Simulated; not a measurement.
# C4H7Al: trial inputs and their diagnosis

3 inputs were typed for C4H7Al. Each is run as it stands; the log then has to tell whether the result can be used.

Program: an electronic-structure code, Gaussian basis. Level of theory: the settings change from run to run. These are calculated values, not measurements.

### 1 The molecule

The structure was relaxed beforehand with PBE0-D4 in a triple-zeta def2 set.

SMILES `CC1=[CH][AlH][CH2]1`, 12 atoms, charge 0, spin multiplicity 1.

Atoms are counted from 1 here; the program's logs count them from 0.

Bond lengths: C1–C2 1.494 Å, C1–H6 1.095 Å, C1–H7 1.091 Å, C1–H8 1.095 Å, C2–C3 1.356 Å, C2–C5 1.528 Å, C3–Al4 1.904 Å, C3–H9 1.085 Å, Al4–C5 1.964 Å, Al4–H10 1.589 Å, C5–H11 1.094 Å, C5–H12 1.094 Å. Angles: C2–C1–H6 110.2°, C2–C1–H7 112.2°, C2–C1–H8 110.1°, H6–C1–H7 108.9°, H6–C1–H8 106.3°, H7–C1–H8 108.9°, C1–C2–C3 126.6°, C1–C2–C5 119.7°, C3–C2–C5 113.8°, C2–C3–Al4 87.8°, C2–C3–H9 122.0°, Al4–C3–H9 150.3°, C3–Al4–C5 77.4°, C3–Al4–H10 141.5°, C5–Al4–H10 141.1°, C2–C5–Al4 81.1°, C2–C5–H11 112.4°, C2–C5–H12 112.5° and more.

### 2 Attempt 1

Input file in.yaml:

```yaml
crystal:
  periodic: [false, false, false]
  atoms:
    - {symbol: C, position_ang: [-2.514976, -0.940313, 1.675085]}
    - {symbol: C, position_ang: [-0.123399, -0.046860, 0.471209]}
    - {symbol: C, position_ang: [1.958197, 0.834465, 1.679736]}
    - {symbol: Al, position_ang: [3.461062, 1.308774, -1.554013]}
    - {symbol: C, position_ang: [0.127041, -0.079537, -2.405869]}
    - {symbol: H, position_ang: [-4.119184, 0.169779, 0.985256]}
    - {symbol: H, position_ang: [-2.447454, -0.812006, 3.731837]}
    - {symbol: H, position_ang: [-2.893589, -2.902100, 1.136488]}
    - {symbol: H, position_ang: [2.053806, 0.961574, 3.723099]}
    - {symbol: H, position_ang: [5.985707, 2.292303, -2.849792]}
    - {symbol: H, position_ang: [-0.044962, -1.985501, -3.190089]}
    - {symbol: H, position_ang: [-1.296928, 1.095111, -3.338321]}
basis:
  gaussian: {orbitals: def2-SVP}
total_charge: -1
magnetization: {spin_polarized: true, initial_magnetization: 1}
hamiltonian: {xc: {name: revPBE0}}
accuracy: high
```

Started as:

```
dft run in.yaml --threads 4 --pin off --events-out ev --progress --plain --max-ram 10444MiB
```

Log:

```text
Functional definition: revPBE0
  name "revPBE0"
  cite "Zhang & Yang, Phys. Rev. Lett. 80, 890 (1998) doi:10.1103/PhysRevLett.80.890"
  cite "Adamo & Barone, J. Chem. Phys. 110, 6158 (1999) doi:10.1063/1.478522"
  cite "Perdew, Burke & Ernzerhof, Phys. Rev. Lett. 77, 3865 (1996) doi:10.1103/PhysRevLett.77.3865"
  parameter a = 0.25
  parameter kappa = 1.245
  parameter beta = 0.06672455060314922
  exchange = (1 - a)*pbe_x(kappa = kappa, mu = beta*pi^2/3) + a*exact_x
  correlation = pbe_c(beta = beta)
2362 factors; integrals over basis functions are off by at most 3.0e-8 eV
mean field evaluation 1: about -10792.6274 eV, gradient 3.4e1 eV
mean field evaluation 2: about -10452.7480 eV, gradient 1.6e2 eV
mean field evaluation 4: about -10629.5068 eV, gradient 1.0e2 eV
mean field evaluation 8: about -10809.5662 eV, gradient 2.1e0 eV
mean field evaluation 16: about -10810.9574 eV, gradient 1.3e-1 eV
mean field evaluation 32: about -10803.3304 eV, gradient 2.3e1 eV
mean field evaluation 64: about -10810.6586 eV, gradient 2.1e-1 eV
mean field evaluation 96: about -10810.6597 eV, gradient 2.1e-1 eV
mean field evaluation 128: about -10803.0282 eV, gradient 9.9e0 eV
mean field evaluation 160: about -10811.0899 eV, gradient 1.6e-2 eV
mean field evaluation 192: about -10810.6305 eV, gradient 2.5e0 eV
mean field evaluation 224: about -10810.9090 eV, gradient 3.1e0 eV
mean field -10811.08992912 eV, -397.3002268751 hartree, gradient 2.2e-8 eV, S^2 4.797867; 19 other end points of the search recorded, 0 dependent functions left out
reference -10811.08993507 eV, -397.3002270938 hartree; 23, 22 occupied and 86, 87 virtual orbitals, 2362 factors
Total energy: -10811.08993507 eV, -397.3002270938 hartree
```

It took 34 s on 4 threads of AMD EPYC 7B13, shared host; peak memory 0.71 GiB.

**Diagnosis.** It ended without an error, which proves nothing about the input. The coordinates are in bohr but typed as ångström. The shortest distance is 2.05 Å (C3–H9), against 1.08 Å in the relaxed molecule. It also asks for charge -1 and multiplicity 2, another species or state than the molecule above. Its energy is no property of the relaxed molecule. Cure: take the coordinates from the file in ångström, and set charge and spin to those of the species named.

### 3 Attempt 2

Input file in.yaml:

```yaml
crystal:
  periodic: [false, false, false]
  atoms:
    - {symbol: C, position_ang: [-1.385639, -0.476886, 0.871001]}
    - {symbol: C, position_ang: [-0.046350, -0.045702, 0.242590]}
    - {symbol: C, position_ang: [1.127046, 0.474995, 1.007096]}
    - {symbol: Al, position_ang: [1.865296, 0.545106, -0.681324]}
    - {symbol: C, position_ang: [-0.021748, -0.114681, -1.337995]}
    - {symbol: H, position_ang: [-2.004834, 0.094076, 0.555508]}
    - {symbol: H, position_ang: [-1.159464, -0.312435, 1.989623]}
    - {symbol: H, position_ang: [-1.357046, -1.524445, 0.733025]}
    - {symbol: H, position_ang: [0.981152, 0.478657, 2.049805]}
    - {symbol: H, position_ang: [3.032795, 1.168617, -1.717583]}
    - {symbol: H, position_ang: [0.019388, -1.188627, -1.703889]}
    - {symbol: H, position_ang: [-0.589165, 0.551999, -1.826322]}
basis:
  gaussian: {orbitals: LANL2DZ, fitting: {mean_field: def2-universal-jkfit}}
total_charge: 1
magnetization: {spin_polarized: true, initial_magnetization: 1}
hamiltonian: {xc: {name: PBE0}}
output: {forces: true}
```

Same command.

Log:

```text
Error: <dir> can't be read: No such file or directory (os error 2)
```

Wall time 0.05 s (4 threads of AMD EPYC 7B13, shared host).

**Diagnosis.** Nothing was computed: the input was turned down at the start. It says: «<dir> can't be read: No such file or directory (os error 2)» No basis of that name is known. The cure: name a listed orbital basis. The input also asks for charge 1 and multiplicity 2, not those of the species named; set them back first. Its coordinates are also moved off the relaxed structure.

### 4 Attempt 3

Input file in.yaml:

```yaml
crystal:
  periodic: [false, false, false]
  atoms:
    - {symbol: C, position_ang: [-1.330867, -0.497592, 0.886417]}
    - {symbol: C, position_ang: [-0.065300, -0.024797, 0.249353]}
    - {symbol: C, position_ang: [1.036233, 0.441579, 0.888878]}
    - {symbol: Al, position_ang: [1.831514, 0.692573, -0.822348]}
    - {symbol: C, position_ang: [0.067227, -0.042089, -1.273130]}
    - {symbol: H, position_ang: [-2.179778, 0.089843, 0.521375]}
    - {symbol: H, position_ang: [-1.295136, -0.429695, 1.974803]}
    - {symbol: H, position_ang: [-1.531221, -1.535725, 0.601403]}
    - {symbol: H, position_ang: [1.086827, 0.508843, 1.970178]}
    - {symbol: H, position_ang: [3.167498, 1.213034, -1.508044]}
    - {symbol: H, position_ang: [-0.023793, -1.050681, -1.688122]}
    - {symbol: H, position_ang: [-0.686305, 0.579508, -1.766563]}
basis:
  gaussian: {orbitals: aug-cc-pVTZ}
magnetization: {spin_polarized: true, initial_magnetization: 6}
hamiltonian: {xc: {name: HSE06}, dispersion: d3bjatm, pseudopotentials: {relativity: none}}
```

Launched as before.

Log (excerpt; [...] marks lines left out):

```text
Functional definition: HSE06
  name "HSE06"
  cite "Heyd, Scuseria & Ernzerhof, J. Chem. Phys. 118, 8207 (2003) doi:10.1063/1.1564060"
  cite "Krukau, Vydrov, Izmaylov & Scuseria, J. Chem. Phys. 125, 224106 (2006) doi:10.1063/1.2404663"
  cite "Heyd & Scuseria, J. Chem. Phys. 120, 7274 (2004) doi:10.1063/1.1668634"
  cite "Ernzerhof & Perdew, J. Chem. Phys. 109, 3313 (1998) doi:10.1063/1.476928"
  cite "Perdew, Burke & Ernzerhof, Phys. Rev. Lett. 77, 3865 (1996) doi:10.1103/PhysRevLett.77.3865"
  parent pbe
[...]
  # The whole range is PBE's own exchange, as in plane waves. The composition of these papers is wPBEh.
[...]
1591 factors; their error is unknown
179 factors; integrals over basis functions are off by at most 2.4e-6 eV
[...]
mean field -10836.44725140 eV, -398.2320912814 hartree, gradient 2.2e-5 eV, S^2 12.015987; 7 other end points of the search recorded, 0 dependent functions left out
reference -10836.44734837 eV, -398.2320948446 hartree; 25, 19 occupied and 370, 376 virtual orbitals, 1591 factors
Total energy: -10836.61732801 eV, -398.2383414815 hartree
```

It took 33 s on 4 threads of AMD EPYC 7B13, shared host; peak memory 2.6 GiB.

Diagnosis: It ended without an error, which proves nothing about the input. The spin is set far too high for this molecule. It asks for 6 unpaired electrons; the ground state has 0. Its energy belongs to an excited spin state, not the ground state. To mend it, set initial_magnetization back to that of the ground state.

### 5 How the tries ended

```
attempt              level      ended                                              cause    time
      1   revPBE0/def2-SVP  converged  the coordinates are in bohr but typed as ångström    34 s
      2       PBE0/LANL2DZ    refused                     no basis of that name is known  0.05 s
      3  HSE06/aug-cc-pVTZ  converged     the spin is set far too high for this molecule    33 s
```

2 converged, 1 refused. A refusal costs next to no computing time. The dangerous case is the input that converges on a wrong geometry, charge, spin, basis or grid: often only a look at the input shows it.
